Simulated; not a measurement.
**LiHF2: relaxation by PAW and LAPW**

Where does LiHF2 settle (cell and atoms relaxed from the given volume), by PAW and LAPW? Both runs start alike, so that frozen cores can be judged against all electrons.

Program: an electronic-structure code. Level of theory: DFT PBE, scalar-relativistic. These are calculated values, not measurements.

## Step 1: The structure to begin with

It takes space group R-3m (No. 166, trigonal). Conventional cell: a = 2.934 Å, b = 2.934 Å, c = 13.100 Å, α = 90.00°, β = 90.00°, γ = 120.00°. Li (site symmetry -3m) has 6 F at 1.99 Å as nearest neighbours. Around H (site symmetry -3m) lie 2 F at 1.14 Å. F (site symmetry 3m) is surrounded by 1 H at 1.14 Å.

As a file:

```xyz
4
Lattice="1.4670 0.8470 4.3667 -1.4670 0.8470 4.3667 0.0000 -1.6939 4.3667" Properties=species:S:1:pos:R:3 pbc="T T T"
Li    0.0000    0.0000    0.0000
H     0.0000    0.0000    6.5500
F     0.0000    0.0000    5.4143
F     0.0000    0.0000    7.6858
```

Structure from a Materials Project entry, not relaxed further.

Atoms are numbered in the order of the input: Li1, H2, F3, F4.

## Step 2: Frozen-core PAW

The input, input.yaml:

```yaml
crystal:
  lattice:
    - [1.4669835874, 0.8469633691, 4.3666887241]
    - [-1.4669835874, 0.8469633691, 4.3666887241]
    - [0.0, -1.6939267382, 4.3666887241]
  atoms:
    - { symbol: Li, position: [0.0, 0.0, 0.0] }
    - { symbol: H, position: [0.5, 0.5, 0.5] }
    - { symbol: F, position: [0.41330188, 0.41330188, 0.41330188] }
    - { symbol: F, position: [0.58669812, 0.58669812, 0.58669812] }
kpoints:
  mp_grid: { grid: [10, 10, 10] }
scf:
  occupations: { method: fermi_dirac, width: 0.02 }
hamiltonian:
  xc: pbe
  pseudopotentials: { kind: paw }
output:
  forces: true
  stress: true
  efg: { contact_densities: true }
  write_density: true
  write_potential: true
  elf: true
  volumetric_format: npy
relax:
  f_tol: 0.005
  max_steps: 80
  cell: {}
```

On the command line:

```console
$ dft run input.yaml --threads 1 --pin off --max-ram 3072MiB --backend cpu --events-out ev --progress --plain --runs-dir out
```

Output (excerpt; [...] marks lines left out):

```text
[...]
Pseudopotentials: kind: paw
Pseudopotential: Li, paw, valence charge 3, recommended cutoff 420 eV (normal)
Pseudopotential: H, paw, valence charge 1, recommended cutoff 420 eV (normal)
Pseudopotential: F, paw, valence charge 7, recommended cutoff 420 eV (normal)
Functional definition: PBE
[...]
Crystal: 4 atoms, lattice volume = 32.553 Å³
Basis set: ecut = 420 eV, 645 PW (Γ), FFT grids on a1−a2, a2, −a2+a3, exchange–correlation on 40×64×40 points (8 copies of the dense FFT grid, shifted against one another)
Bands: 13, of which v1, the nominal top of the filled ones, is band 9 counted from 1 (8 counted from 0)
Symmetry: 12 space group operations
Space group: R-3m (ITA 166), of the structure as read, at distance tolerance 3.2e-5 Å
k-points: 116 of 1000
[...]
SCF iter   1: F=—  HF=-1840.977166 eV  |F-HF|=—  |Δ(HF+E_count)|=         —  Δρ=1.28e-3  dr2=3.48e-4  ethr=1.77e-3  ⟨swp⟩=6.0  Hψ=7799  notcnv=0
[...]
relax step   1: F+E_penalty+E_count = -1840.97888042 eV  Δ(F+E_penalty+E_count) = +0.000e0 eV  max|allowed force component| = 5.309e-2 eV/Å  Δτ_max = 0.0000 Å  P = +4.690 GPa  Ω = 32.553 Å³  (6 SCF iters, dr2 threshold 1.00e-7 eV, accepted)
[...]
relax step   4: F+E_penalty+E_count = -1840.99830543 eV  Δ(F+E_penalty+E_count) = +1.308e-4 eV  max|allowed force component| = 5.794e-4 eV/Å  Δτ_max = 0.0002 Å  P = -0.000 GPa  Ω = 34.731 Å³  energy of the carried Pulay correction = -1.005e-2 eV  (4 SCF iters, dr2 threshold 9.33e-9 eV, accepted)
[...]
relax step   5: F+E_penalty+E_count = -1841.01465441 eV  Δ(F+E_penalty+E_count) = -1.635e-2 eV  max|allowed force component| = 1.502e-3 eV/Å  Δτ_max = 0.0000 Å  P = +0.855 GPa  Ω = 34.731 Å³  stress off target by 1.06e0 GPa  SCF on the basis re-selected at this cell (its energy is not [...]
[...]
```

## Step 3: More of the same log: cell and atoms relaxed from 1.0 times the given volume

Output, continued:

```text
iter 1 solved again at ethr=2.66e-6 eV; its pass at ethr=3.10e-3 eV (dr2=4.78e-4 eV) is discarded
SCF iter   1: F=—  HF=-1841.014298 eV  |F-HF|=—  |Δ(HF+E_count)|=         —  Δρ=1.20e-3  dr2=4.87e-4  ethr=2.66e-6  ⟨swp⟩=1.2  Hψ=9994  notcnv=0
preconditioner: auto → none  [insulator: Δε(μ)=8.087 eV  Ē_g=20.612 eV  σ=0.020 eV  W_gap=1.00  n_scr=8 (ndim 8)  ℏωp=25.0 eV  f_vac=0.111  D(μ)=0.00/eV (n_scr^D=0)  ε∞_Penn≈2.5]
SCF iter   2: F=—  HF=-1841.014164 eV  |F-HF|=—  |Δ(HF+E_count)|=   1.34e-4  Δρ=5.34e-4  dr2=5.22e-5  ethr=2.66e-6  ⟨swp⟩=2.0  Hψ=2541  notcnv=0
SCF iter   3: F=—  HF=-1841.014131 eV  |F-HF|=—  |Δ(HF+E_count)|=   3.34e-5  Δρ=2.30e-4  dr2=1.00e-5  ethr=2.90e-7  ⟨swp⟩=2.1  Hψ=2216  notcnv=0
SCF iter   4: F=—  HF=-1841.014133 eV  |F-HF|=—  |Δ(HF+E_count)|=   2.28e-6  Δρ=5.81e-5  dr2=5.00e-7  ethr=5.58e-8  ⟨swp⟩=2.3  Hψ=2314  notcnv=0
SCF iter   5: F=-1841.014134 eV  HF=-1841.014134 eV  |F-HF|=1.59e-8  |Δ(HF+E_count)|=   4.17e-7  Δρ=1.01e-5  dr2=1.29e-8  ethr=2.22e-9  ⟨swp⟩=7.3  Hψ=7849  notcnv=0
SCF 6 converged in 5 iterations: F = -1841.014134 eV  dr2 = 1.29e-8
relax step   6: F+E_penalty+E_count = -1841.01413371 eV  Δ(F+E_penalty+E_count) = +5.207e-4 eV  max|allowed force component| = 2.021e-3 eV/Å  Δτ_max = 0.0015 Å  P = +0.225 GPa  Ω = 35.257 Å³  energy of the carried Pulay correction = -2.714e-3 eV  (5 SCF iters, dr2 threshold 4.00e-7 eV, accepted)
Crystal: 4 atoms, lattice volume = 35.432 Å³
iter 1 solved again at ethr=3.56e-7 eV; its pass at ethr=3.10e-3 eV (dr2=6.40e-5 eV) is discarded
SCF iter   1: F=—  HF=-1841.013377 eV  |F-HF|=—  |Δ(HF+E_count)|=         —  Δρ=3.58e-4  dr2=6.04e-5  ethr=3.56e-7  ⟨swp⟩=2.1  Hψ=9808  notcnv=0
preconditioner: auto → none  [insulator: Δε(μ)=8.070 eV  Ē_g=20.574 eV  σ=0.020 eV  W_gap=1.00  n_scr=8 (ndim 8)  ℏωp=25.0 eV  f_vac=0.111  D(μ)=0.00/eV (n_scr^D=0)  ε∞_Penn≈2.5]
SCF iter   2: F=—  HF=-1841.013324 eV  |F-HF|=—  |Δ(HF+E_count)|=   5.21e-5  Δρ=1.52e-4  dr2=5.47e-6  ethr=3.36e-7  ⟨swp⟩=2.0  Hψ=2194  notcnv=0
SCF iter   3: F=—  HF=-1841.013324 eV  |F-HF|=—  |Δ(HF+E_count)|=   4.17e-7  Δρ=6.51e-5  dr2=1.08e-6  ethr=3.04e-8  ⟨swp⟩=2.1  Hψ=2229  notcnv=0
SCF iter   4: F=-1841.013324 eV  HF=-1841.013324 eV  |F-HF|=1.99e-8  |Δ(HF+E_count)|=   1.28e-7  Δρ=1.95e-5  dr2=6.76e-8  ethr=8.86e-10  ⟨swp⟩=5.6  Hψ=8520  notcnv=0
SCF 7 converged in 4 iterations: F = -1841.013324 eV  dr2 = 6.76e-8
relax step   7: F+E_penalty+E_count = -1841.01332421 eV  Δ(F+E_penalty+E_count) = +8.095e-4 eV  max|allowed force component| = 4.802e-3 eV/Å  Δτ_max = 0.0003 Å  P = +0.009 GPa  Ω = 35.432 Å³  energy of the carried Pulay correction = -3.660e-3 eV  (4 SCF iters, dr2 threshold 1.60e-7 eV, accepted)
iter 1 solved again at ethr=8.94e-8 eV; its pass at ethr=3.10e-3 eV (dr2=1.61e-5 eV) is discarded
SCF iter   1: F=—  HF=-1841.017119 eV  |F-HF|=—  |Δ(HF+E_count)|=         —  Δρ=2.91e-4  dr2=4.16e-6  ethr=8.94e-8  ⟨swp⟩=3.3  Hψ=11766  notcnv=0
preconditioner: auto → none  [insulator: Δε(μ)=8.074 eV  Ē_g=20.575 eV  σ=0.020 eV  W_gap=1.00  n_scr=8 (ndim 8)  ℏωp=25.0 eV  f_vac=0.110  D(μ)=0.00/eV (n_scr^D=0)  ε∞_Penn≈2.5]
SCF iter   2: F=—  HF=-1841.017178 eV  |F-HF|=—  |Δ(HF+E_count)|=   5.95e-5  Δρ=1.23e-4  dr2=1.16e-6  ethr=2.31e-8  ⟨swp⟩=2.1  Hψ=2357  notcnv=0
SCF iter   3: F=—  HF=-1841.017200 eV  |F-HF|=—  |Δ(HF+E_count)|=   2.16e-5  Δρ=6.00e-5  dr2=1.44e-7  ethr=6.47e-9  ⟨swp⟩=2.2  Hψ=2203  notcnv=0
SCF iter   4: F=—  HF=-1841.017206 eV  |F-HF|=—  |Δ(HF+E_count)|=   6.36e-6  Δρ=2.85e-6  dr2=6.75e-10  ethr=7.99e-10  ⟨swp⟩=2.0  Hψ=2406  notcnv=0
SCF iter   5: F=—  HF=-1841.017206 eV  |F-HF|=—  |Δ(HF+E_count)|=   1.07e-8  Δρ=8.95e-7  dr2=6.30e-11  ethr=1.00e-12  ⟨swp⟩=5.9  Hψ=6265  notcnv=0
SCF iter   6: F=-1841.017206 eV  HF=-1841.017206 eV  |F-HF|=2.96e-12  |Δ(HF+E_count)|=  9.87e-10  Δρ=4.08e-8  dr2=3.05e-13  ethr=1.00e-12  ⟨swp⟩=5.3  Hψ=5785  notcnv=0
SCF 8 converged in 6 iterations: F = -1841.017206 eV  dr2 = 3.05e-13
relax step   8: F+E_penalty+E_count = -1841.01720637 eV  Δ(F+E_penalty+E_count) = -3.882e-3 eV  max|allowed force component| = 5.015e-3 eV/Å  Δτ_max = 0.0000 Å  P = +0.094 GPa  Ω = 35.432 Å³  stress off target by 1.40e-1 GPa  SCF on the basis re-selected at this cell (its energy is not comparable with the rows above)  (6 SCF iters)
basis re-selected at this cell: Δ(F+E_penalty+E_count) = -3.882e-3 eV, ΔP = +0.086 GPa vs the last step (what re-selecting the basis moved, of the pressure what is left beyond the Pulay correction that the steps carried, after the strain that the cell walked since its last selection, with what the two solves' SCF thresholds leave and, on support functions, any second-order correction that the steps lacked; it is no measure of the basis error at this ecutwfc). This SCF's stress stands 1.40e-1 GPa from its target on what of the cell is left free (relax.cell.stress_tol is 5.00e-2 GPa) and its largest allowed force component is 5.01e-3 eV/Å (relax.f_tol is 5.00e-3 eV/Å): not within both, so this SCF does not close the relaxation
Crystal: 4 atoms, lattice volume = 35.521 Å³
iter 1 solved again at ethr=8.22e-8 eV; its pass at ethr=3.10e-3 eV (dr2=1.48e-5 eV) is discarded
SCF iter   1: F=—  HF=-1841.016840 eV  |F-HF|=—  |Δ(HF+E_count)|=         —  Δρ=3.16e-4  dr2=1.27e-5  ethr=8.22e-8  ⟨swp⟩=2.0  Hψ=9652  notcnv=0
preconditioner: auto → none  [insulator: Δε(μ)=8.062 eV  Ē_g=20.556 eV  σ=0.020 eV  W_gap=1.00  n_scr=8 (ndim 8)  ℏωp=24.9 eV  f_vac=0.111  D(μ)=0.00/eV (n_scr^D=0)  ε∞_Penn≈2.5]
SCF iter   2: F=—  HF=-1841.016808 eV  |F-HF|=—  |Δ(HF+E_count)|=   3.28e-5  Δρ=1.41e-4  dr2=1.75e-6  ethr=7.08e-8  ⟨swp⟩=2.0  Hψ=2195  notcnv=0
SCF iter   3: F=—  HF=-1841.016808 eV  |F-HF|=—  |Δ(HF+E_count)|=   2.99e-7  Δρ=5.94e-5  dr2=3.30e-7  ethr=9.74e-9  ⟨swp⟩=2.4  Hψ=2338  notcnv=0
SCF iter   4: F=-1841.016808 eV  HF=-1841.016808 eV  |F-HF|=1.01e-8  |Δ(HF+E_count)|=   1.61e-7  Δρ=1.05e-5  dr2=1.10e-8  ethr=2.74e-10  ⟨swp⟩=5.1  Hψ=8377  notcnv=0
SCF 9 converged in 4 iterations: F = -1841.016808 eV  dr2 = 1.10e-8
relax step   9: F+E_penalty+E_count = -1841.01680812 eV  Δ(F+E_penalty+E_count) = +3.983e-4 eV  max|allowed force component| = 1.543e-3 eV/Å  Δτ_max = 0.0009 Å  P = +0.005 GPa  Ω = 35.521 Å³  energy of the carried Pulay correction = -4.526e-4 eV  (4 SCF iters, dr2 threshold 4.93e-8 eV, accepted)
iter 1 solved again at ethr=6.01e-8 eV; its pass at ethr=3.10e-3 eV (dr2=1.08e-5 eV) is discarded
SCF iter   1: F=—  HF=-1841.017307 eV  |F-HF|=—  |Δ(HF+E_count)|=         —  Δρ=3.61e-5  dr2=8.13e-8  ethr=6.01e-8  ⟨swp⟩=3.1  Hψ=11760  notcnv=0
preconditioner: auto → none  [insulator: Δε(μ)=8.063 eV  Ē_g=20.556 eV  σ=0.020 eV  W_gap=1.00  n_scr=8 (ndim 8)  ℏωp=24.9 eV  f_vac=0.110  D(μ)=0.00/eV (n_scr^D=0)  ε∞_Penn≈2.5]
SCF iter   2: F=—  HF=-1841.017276 eV  |F-HF|=—  |Δ(HF+E_count)|=   3.04e-5  Δρ=1.44e-5  dr2=2.12e-8  ethr=4.52e-10  ⟨swp⟩=2.1  Hψ=2600  notcnv=0
SCF iter   3: F=—  HF=-1841.017276 eV  |F-HF|=—  |Δ(HF+E_count)|=   2.19e-8  Δρ=7.27e-6  dr2=2.74e-9  ethr=1.18e-10  ⟨swp⟩=2.2  Hψ=2158  notcnv=0
SCF iter   4: F=—  HF=-1841.017276 eV  |F-HF|=—  |Δ(HF+E_count)|=   7.31e-9  Δρ=5.27e-7  dr2=5.16e-11  ethr=1.52e-11  ⟨swp⟩=2.0  Hψ=2323  notcnv=0
SCF iter   5: F=-1841.017276 eV  HF=-1841.017276 eV  |F-HF|=1.02e-11  |Δ(HF+E_count)|=  1.52e-11  Δρ=2.15e-7  dr2=4.24e-12  ethr=1.00e-12  ⟨swp⟩=5.0  Hψ=5773  notcnv=0
SCF 10 converged in 5 iterations: F = -1841.017276 eV  dr2 = 4.24e-12
relax step  10: F+E_penalty+E_count = -1841.01727639 eV  Δ(F+E_penalty+E_count) = -4.683e-4 eV  max|allowed force component| = 1.467e-3 eV/Å  Δτ_max = 0.0000 Å  P = +0.014 GPa  Ω = 35.521 Å³  stress off target by 2.65e-2 GPa  SCF on the basis re-selected at this cell (its energy is not comparable with the rows above)  (5 SCF iters)
basis re-selected at this cell: Δ(F+E_penalty+E_count) = -4.683e-4 eV, ΔP = +0.009 GPa vs the last step (what re-selecting the basis moved, of the pressure what is left beyond the Pulay correction that the steps carried, after the strain that the cell walked since its last selection, with what the two solves' SCF thresholds leave and, on support functions, any second-order correction that the steps lacked; it is no measure of the basis error at this ecutwfc). This SCF's stress stands 2.65e-2 GPa from its target on what of the cell is left free (relax.cell.stress_tol is 5.00e-2 GPa) and its largest allowed force component is 1.47e-3 eV/Å (relax.f_tol is 5.00e-3 eV/Å): within both
SCF converged after 5 iterations
Free energy (F): -1841.017276 eV
Harris-Foulkes:  -1841.017276 eV  (|F-HF|=1.02e-11)
Internal energy: -1841.017276 eV  (E = F + TS)
E sigma→0 (E₀):  -1841.017276 eV
Fermi energy:    2.646911 eV
--- Per-component energies (eV) ---
  E_band       = -206.050073
  E_kinetic    = 449.098503
  E_local      = -1402.357674  (includes V_loc(G=0)·N_el)
  E_nonlocal   = 115.286631
  E_hartree    = 504.219264
  E_xc         = -179.779290
  E_vxc        = -230.586864  (∫ρ·V_xc dr)
  E_paw        = -422.972620  (= ΣΔE_a)
  E_vpaw       = -145.932530  (= ΣTr[D̂ρ^β])
  E_aug_tail   = 0.003342  (compensation charges beyond the density's cutoff)
  E_ewald      = -904.515432
  E_smearing   = -0.000000  (= −TS)
  E_closure    = 0.000000  (closes the sum)
  Σ components = -1841.017276   (vs F -1841.017276, Δ=0.00e0)
--- Forces (eV/Å), atoms counted from 1 ---
  atom   1  Li     0.00000000     0.00000000     0.00000000
  atom   2  H      0.00000000     0.00000000    -0.00000000
  atom   3  F      0.00000000    -0.00000000     0.00146685
  atom   4  F      0.00000000     0.00000000    -0.00146685
  max |Σ_I F_I| component: 2.89e-19 eV/Å
--- Stress (GPa, compression-positive) ---
        0.026512       0.000000      -0.000000
        0.000000       0.026512      -0.000000
       -0.000000      -0.000000      -0.012223
  P = ⅓ Tr σ = 0.0136 GPa (0.136 kbar)
--- PAW observables at the nuclei: V_zz in 10²¹ V/m², potentials from the cell's mean, atoms counted from 1 ---
  atom   1  Li V_zz =    +0.016604   η = 0.0000   by run symmetry: allowed
            electrostatic potential = -164.627429 V   contact ρ = 94.383002 e/Å³
  atom   2  H  V_zz =    +0.870040   η = 0.0000   by run symmetry: allowed
            electrostatic potential = -32.578403 V   contact ρ = 2.114631 e/Å³
  atom   3  F  V_zz =   +10.300049   η = 0.0000   by run symmetry: allowed
            electrostatic potential = -732.577229 V   contact ρ = 3126.195418 e/Å³
  atom   4  F  V_zz =   +10.300049   η = 0.0000   by run symmetry: allowed
            electrostatic potential = -732.577229 V   contact ρ = 3126.195418 e/Å³
--- Band table (eV; the first three rows and the last of 116) ---
  k-point 0: bands = ["-42.1168", "-22.2759", "-20.8977", "-6.8745", "-1.8194", "-1.8194", "-1.6305", "-1.6083", "-1.6083", "6.6465", "11.3963", "15.2147", "16.7725"]
  k-point 1: bands = ["-42.1150", "-22.2521", "-20.8890", "-6.8326", "-2.0505", "-1.8496", "-1.7612", "-1.6414", "-1.5858", "6.9390", "11.6809", "15.1410", "16.5718"]
  k-point 2: bands = ["-42.1104", "-22.1889", "-20.8666", "-6.7215", "-2.5643", "-2.0139", "-1.9239", "-1.7299", "-1.6506", "7.6918", "12.4265", "14.8169", "16.1656"]
  k-point 115: bands = ["-42.1167", "-22.0512", "-21.1993", "-5.8920", "-3.0228", "-1.9993", "-1.9993", "-1.4161", "-1.4161", "7.6959", "10.4219", "14.4048", "17.6543"]
--- Relaxed structure (7 steps of the walk, 7 accepted, 3 SCFs on fresh bases) ---
  F+E_penalty+E_count = -1841.01727639 eV   max|allowed force component| = 1.467e-3 eV/Å   (the final SCF, on the basis selected at the relaxed cell)
  cell:  # Å, volume = 35.5207 Å³
    - [1.523888063052539, 0.8798171834182404, 4.415552041592158]
    - [-1.523888063052539, 0.8798171834182404, 4.415552041592158]
    - [-2.331832207957084e-33, -1.759634366836481, 4.415552041592158]
  atoms:
    - { symbol: Li, position: [-1.913896839066527e-20, -1.9138968390665088e-20, -1.9138968390665377e-20] }
    - { symbol: H, position: [0.5, 0.5, 0.5] }
    - { symbol: F, position: [0.4134713431683648, 0.4134713431683648, 0.4134713431683648] }
    - { symbol: F, position: [0.5865286568316352, 0.5865286568316352, 0.5865286568316352] }
```

It took 78 s on 1 thread of Intel Xeon at 2.50GHz (Skylake/Cascade Lake), shared host; peak memory 0.38 GiB.

Step by step:

| step | energy from step 1 (eV/cell) | largest force component (eV/Å) | pressure (GPa) | volume (Å³) |
| --- | --- | --- | --- | --- |
| 1 | 0.0000 | 0.0531 | 4.69 | 32.55 |
| 2 | -0.0153 | 0.0517 | 2.51 | 33.48 |
| 3 | -0.0196 | 0.0048 | 0.05 | 34.70 |
| 4 | -0.0194 | 0.0006 | 0.00 | 34.73 |
| 5 | -0.0358 | 0.0015 | 0.86 | 34.73 |
| 6 | -0.0353 | 0.0020 | 0.23 | 35.26 |
| 7 | -0.0344 | 0.0048 | 0.01 | 35.43 |
| 8 | -0.0383 | 0.0050 | 0.09 | 35.43 |
| 9 | -0.0379 | 0.0015 | 0.00 | 35.52 |
| 10 | -0.0384 | 0.0015 | 0.01 | 35.52 |

Step 1 is the start. Steps 5, 8, 10 repeat the geometry before on a plane-wave basis chosen anew for that cell, so the energy can jump there without any move; the table keeps such jumps.

| input's cell | before | after | change |
| --- | --- | --- | --- |
| a (Å) | 4.684 | 4.753 | +1.5 % |
| b (Å) | 4.684 | 4.753 | +1.5 % |
| c (Å) | 4.684 | 4.753 | +1.5 % |
| α (°) | 36.51 | 37.40 | +0.89° |
| β (°) | 36.51 | 37.40 | +0.89° |
| γ (°) | 36.51 | 37.40 | +0.89° |
| volume (Å³/atom) | 8.14 | 8.88 | +9.1 % |

The fields are shown in the conventional cell of this run's space group, carried over from its grid by interpolation.

Density in a lattice plane of the grid's cell (edges 3.05 and 13.25 Å, at 0.000 of the third edge), which holds Li and H and F.

Ten even steps from ' ' (0.01 e/Å³) to '@' (11.34 e/Å³):
```
            
            
            
            
            
            
            
@@::      ::
--..      ..
..          
--..      ..
@@::      ::
            
            
            
            
            
            
            
%%..      ..
```
Columns run along the first of these edges and rows up along the second, over one cell in 6 and 20 even steps from the bottom left corner. Atoms in the plane (fractional): Li at (0.00, 0.00), H at (0.00, 0.50), F at (0.00, 0.41), F at (0.00, 0.59).

ELF in the same plane.

Values, 12 rows by 6 columns:
```
0.01 0.07 0.52 0.68 0.51 0.07
0.00 0.01 0.03 0.06 0.03 0.01
0.01 0.07 0.53 0.71 0.52 0.07
0.34 0.16 0.02 0.02 0.02 0.16
0.44 0.80 0.51 0.01 0.51 0.80
0.73 0.28 0.03 0.00 0.03 0.28
0.44 0.80 0.51 0.01 0.51 0.80
0.34 0.16 0.02 0.02 0.02 0.16
0.01 0.07 0.52 0.71 0.53 0.07
0.00 0.01 0.03 0.06 0.03 0.01
0.01 0.07 0.51 0.68 0.52 0.07
1.00 0.52 0.02 0.02 0.02 0.52
```
Columns run along the first of these edges and rows up along the second, over one cell in 6 and 12 even steps from the bottom left corner. Atoms in the plane (fractional): Li at (0.00, 0.00), H at (0.00, 0.50), F at (0.00, 0.41), F at (0.00, 0.59).

Both are smooth fields of the valence electrons: close to the nuclei they are not physical.

The highest ELF values outside the cores: 0.84 in the shell around F, 0.6 Å from F; 0.81 on the H–F line, 0.5 Å from H; 0.73 at H.

(Part 1 of 2 ends here.)
